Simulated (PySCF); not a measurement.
**ZrN with other numerical set-ups**

Which parts of the numerical set-up matter for ZrN? Each run edits the base script.

Program: PySCF 2.14.0. Level of theory: each script names its method and basis. These are calculated values, not measurements.

1 further run of the same task is left out (it didn't finish).

**1. Where the work starts**

ZrN: 2 atoms, charge 0, spin multiplicity 2.

Bond lengths: Zr1–N2 1.854 Å.

**2. The base run**

input.py reads:

```python
from pyscf import gto, dft

mol = gto.M(
    atom='Zr 0 0 0; N 0 0 1.854',
    basis='sbkjc',
    ecp={'Zr': 'sbkjc', 'N': 'sbkjc'},
    charge=0,
    spin=1,
    symmetry=True,
    verbose=4,
)
mf = dft.UKS(mol, xc='tpssh')
mf.level_shift = 0.3
mf = mf.newton()
mf.kernel()
g = mf.nuc_grad_method()
g.grid_response = True
g.kernel()
mf.dip_moment()
print('orbital energies (hartree):', [e[max(0, n-3):n+3].round(4) for e, n in zip(mf.mo_energy, mol.nelec)])
```

Command:

```bash
$ OMP_NUM_THREADS=1 python input.py
```

The log of this run is left out.

In short: E(SCF) = -56.675154 Eh, 6 macro-iterations, ⟨S²⟩ = 0.771, μ = 5.16 D, gradient on the second atom 0.0764 Eh/bohr.

The bond length is a typed value, not an optimised one. No search for the lowest state was made; open d or f shells can end in a higher solution.

**3. Integration grid 1**

Edit 1 changes integration grid: default → 1.

input.py: that of step 2 with these lines changed.

```diff
@@ -12,2 +12,3 @@
 mf = dft.UKS(mol, xc='tpssh')
+mf.grids.level = 1
 mf.level_shift = 0.3
```

Command:

```bash
$ OMP_NUM_THREADS=1 python input.py
```

The log of the run:

```text
[lines on the frontier levels of each cycle are left out]
PySCF version 2.14.0

[INPUT] verbose = 4
[INPUT] num. atoms = 2
[INPUT] num. electrons = 17
[INPUT] charge = 0
[INPUT] spin (= nelec alpha-beta = 2S) = 1
[INPUT] symmetry True subgroup None
[INPUT] Mole.unit = angstrom
[INPUT] Symbol           X                Y                Z      unit          X                Y                Z       unit  Magmom
[INPUT]  1 Zr     0.000000000000   0.000000000000   0.000000000000 AA    0.000000000000   0.000000000000   0.000000000000 Bohr   0.0
[INPUT]  2 N      0.000000000000   0.000000000000   1.854000000000 AA    0.000000000000   0.000000000000   3.503552234944 Bohr   0.0

nuclear repulsion = 17.1254760815534
point group symmetry = Coov
symmetry origin: [0.         0.         0.52180565]
symmetry axis x: [1. 0. 0.]
symmetry axis y: [0. 1. 0.]
symmetry axis z: [0. 0. 1.]
num. orbitals of irrep A1 = 15
num. orbitals of irrep E1x = 9
num. orbitals of irrep E1y = 9
num. orbitals of irrep E2x = 3
num. orbitals of irrep E2y = 3
number of shells = 15
number of NR pGTOs = 73
number of NR cGTOs = 39
basis = sbkjc
ecp = {'Zr': 'sbkjc', 'N': 'sbkjc'}
Freeze 0 electrons in irreps []
    17 free electrons in irreps A1 E1x E1y E2x E2y

******** <class 'pyscf.soscf.newton_ah.SecondOrderSymAdaptedUKS'> ********
method = SecondOrderSymAdaptedUKS
initial guess = minao
damping factor = 0
level_shift factor = 0.3
DIIS = <class 'pyscf.scf.diis.CDIIS'>
diis_start_cycle = 1
diis_space = 8
diis_damp = 0
SCF conv_tol = 1e-09
SCF conv_tol_grad = None
SCF max_cycles = 50
direct_scf = True
direct_scf_tol = 1e-13
number electrons alpha = 9  beta = 8
XC library pyscf.dft.libxc version 7.0.0
    S. Lehtola, C. Steigemann, M. J.T. Oliveira, and M. A.L. Marques.,  SoftwareX 7, 1–5 (2018)
XC functionals = tpssh
    V. N. Staroverov, G. E. Scuseria, J. Tao, and J. P. Perdew.,  J. Chem. Phys. 119, 12129 (2003)
radial grids:
    Treutler-Ahlrichs [JCP 102, 346 (1995); DOI:10.1063/1.469408] (M4) radial grids

becke partition: Becke, JCP 88, 2547 (1988); DOI:10.1063/1.454033
pruning grids: <function nwchem_prune>
grids dens level: 1
symmetrized grids: True
atomic radii adjust function: <function treutler_atomic_radii_adjust>
small_rho_cutoff = 0
******** <class 'pyscf.dft.uks_symm.SymAdaptedUKS'> Newton solver flags ********
SCF tol = 1e-09
conv_tol_grad = None
max. SCF cycles = 50
direct_scf = True
direct_scf_tol = 1e-13
max_cycle_inner = 12
max_stepsize = 0.05
ah_start_tol = 1e+09
ah_level_shift = 0
ah_conv_tol = 1e-12
ah_lindep = 1e-14
ah_start_cycle = 1
ah_max_cycle = 40
ah_grad_trust_region = 2.5
kf_interval = 4
kf_trust_region = 5
canonicalization = True
Set conv_tol_grad to 3.16228e-05
tot grids = 13328

Initial guess E= -55.0961036954944  |g|= 1.52374
macro= 0  E= -56.4521428518051  delta_E= -1.35604  |g|= 0.433371  3 KF 16 JK
macro= 1  E= -56.6425192318446  delta_E= -0.190376  |g|= 0.146049  3 KF 18 JK
macro= 2  E= -56.673580296799  delta_E= -0.0310611  |g|= 0.0501857  3 KF 11 JK
macro= 3  E= -56.6750503022307  delta_E= -0.00147001  |g|= 0.0141558  2 KF 8 JK
macro= 4  E= -56.6751723420473  delta_E= -0.00012204  |g|= 2.86839e-05  4 KF 16 JK
macro= 5  E= -56.6751723420474  delta_E= -5.68434e-14  |g|= 5.61554e-06  1 KF 2 JK
Canonicalize SCF orbitals
macro X = 6  E=-56.6751723420474  |g|= 5.61554e-06  total 17 KF 78 JK
converged SCF energy = -56.6751723420474  <S^2> = 0.77135525  2S+1 = 2.0212424

WARN: Orbital degeneracy broken

******** <class 'pyscf.grad.uks.Gradients'> for <class 'pyscf.soscf.newton_ah.SecondOrderSymAdaptedUKS'> ********
unit = Eh/Bohr
grid_response = True
--------------- SecondOrderSymAdaptedUKS gradients ---------------
         x                y                z
0 Zr     0.0000000000     0.0000000000    -0.0763833894
1 N     0.0000000000     0.0000000000     0.0763833894
----------------------------------------------
Dipole moment(X, Y, Z, Debye):  0.00000,  0.00000, -5.15774
orbital energies (hartree): [array([-0.2216, -0.2079, -0.1765, -0.1228, -0.1228, -0.0778]), array([-0.2237, -0.2237, -0.2109, -0.12  , -0.1   , -0.0999])]
```

Wall time 15 s (1 thread of Arm Neoverse N1, shared host).

Result: E(SCF) = -56.675172 Eh (-0.0005 eV from the base), 6 macro-iterations, ⟨S²⟩ = 0.771, μ = 5.16 D, gradient on the second atom 0.0764 Eh/bohr.

**4. Integration grid (20, 50)**

Edit 2 changes integration grid: default → (20, 50).

input.py: that of step 2 with these lines changed.

```diff
@@ -12,2 +12,3 @@
 mf = dft.UKS(mol, xc='tpssh')
+mf.grids.atom_grid = (20, 50)
 mf.level_shift = 0.3
```

Command:

```bash
$ OMP_NUM_THREADS=1 python input.py
```

The log of the run, shortened:

```text
[... 56 set-up lines left out, the same as in an earlier log ...]
grids dens level: 3
[... 2 set-up lines left out, the same as in an earlier log ...]
User specified grid scheme (20, 50)
[... 20 set-up lines left out, the same as in an earlier log ...]
tot grids = 2480
[... 1 set-up line left out, the same as in an earlier log ...]
[... 1 set-up line left out, the same as in an earlier log ...]
[... 1 set-up line left out, the same as in an earlier log ...]
[... 1 set-up line left out, the same as in an earlier log ...]
Initial guess E= -55.1128805653742  |g|= 1.51642
macro= 0  E= -56.4581309034716  delta_E= -1.34525  |g|= 0.430087  3 KF 16 JK
macro= 1  E= -56.6460985063755  delta_E= -0.187968  |g|= 0.147869  3 KF 18 JK
macro= 2  E= -56.6794197378697  delta_E= -0.0333212  |g|= 0.0529581  3 KF 11 JK
macro= 3  E= -56.6807740180622  delta_E= -0.00135428  |g|= 0.0132605  2 KF 8 JK
macro= 4  E= -56.680879075855  delta_E= -0.000105058  |g|= 2.18632e-05  4 KF 16 JK
macro= 5  E= -56.6808790758549  delta_E= 4.26326e-14  |g|= 4.68396e-06  1 KF 2 JK
Canonicalize SCF orbitals
macro X = 6  E=-56.6808790758549  |g|= 4.68396e-06  total 17 KF 78 JK
converged SCF energy = -56.6808790758549  <S^2> = 0.77212863  2S+1 = 2.0220075

WARN: Orbital degeneracy broken

******** <class 'pyscf.grad.uks.Gradients'> for <class 'pyscf.soscf.newton_ah.SecondOrderSymAdaptedUKS'> ********
unit = Eh/Bohr
grid_response = True
--------------- SecondOrderSymAdaptedUKS gradients ---------------
         x                y                z
0 Zr     0.0000000000     0.0000000000    -0.0756808655
1 N     0.0000000000     0.0000000000     0.0756808655
----------------------------------------------
Dipole moment(X, Y, Z, Debye):  0.00000,  0.00000, -5.17272
orbital energies (hartree): [array([-0.2212, -0.207 , -0.177 , -0.1225, -0.1224, -0.0781]), array([-0.2233, -0.2233, -0.2102, -0.1217, -0.1001, -0.0996])]
```

Run time: 5.3 s. Hardware: 1 thread of Arm Neoverse N1, shared host.

The integration grid ((20, 50)) was meant as a poor choice, so the numbers below may not describe ZrN as the base run means it. Outcome: E(SCF) = -56.680879 Eh (-0.1558 eV from the base), 6 macro-iterations, ⟨S²⟩ = 0.772, μ = 5.17 D, gradient on the second atom 0.0757 Eh/bohr.

**5. Side by side**

```
                                    run  E(SCF) (hartree)  from base (eV)   cycles  gap, α spin (eV)  SCF dipole (D)  functions
                                   base        -56.675154               0  6 macro              1.46            5.16         39
                     integration grid 1        -56.675172         -0.0005  6 macro              1.46            5.16         39
integration grid (20, 50) (poor choice)        -56.680879         -0.1558  6 macro              1.48            5.17         39
```

Wall time on 1 thread of Arm Neoverse N1, shared host, start-up included: base 36 s; integration grid 1 15 s; integration grid (20, 50) (poor choice) 5.3 s.

**Reading.** The largest comparable shift of the SCF energy, -0.156 eV, comes with the run “integration grid (20, 50)”. Rows marked «poor choice» come from settings spoiled on purpose.
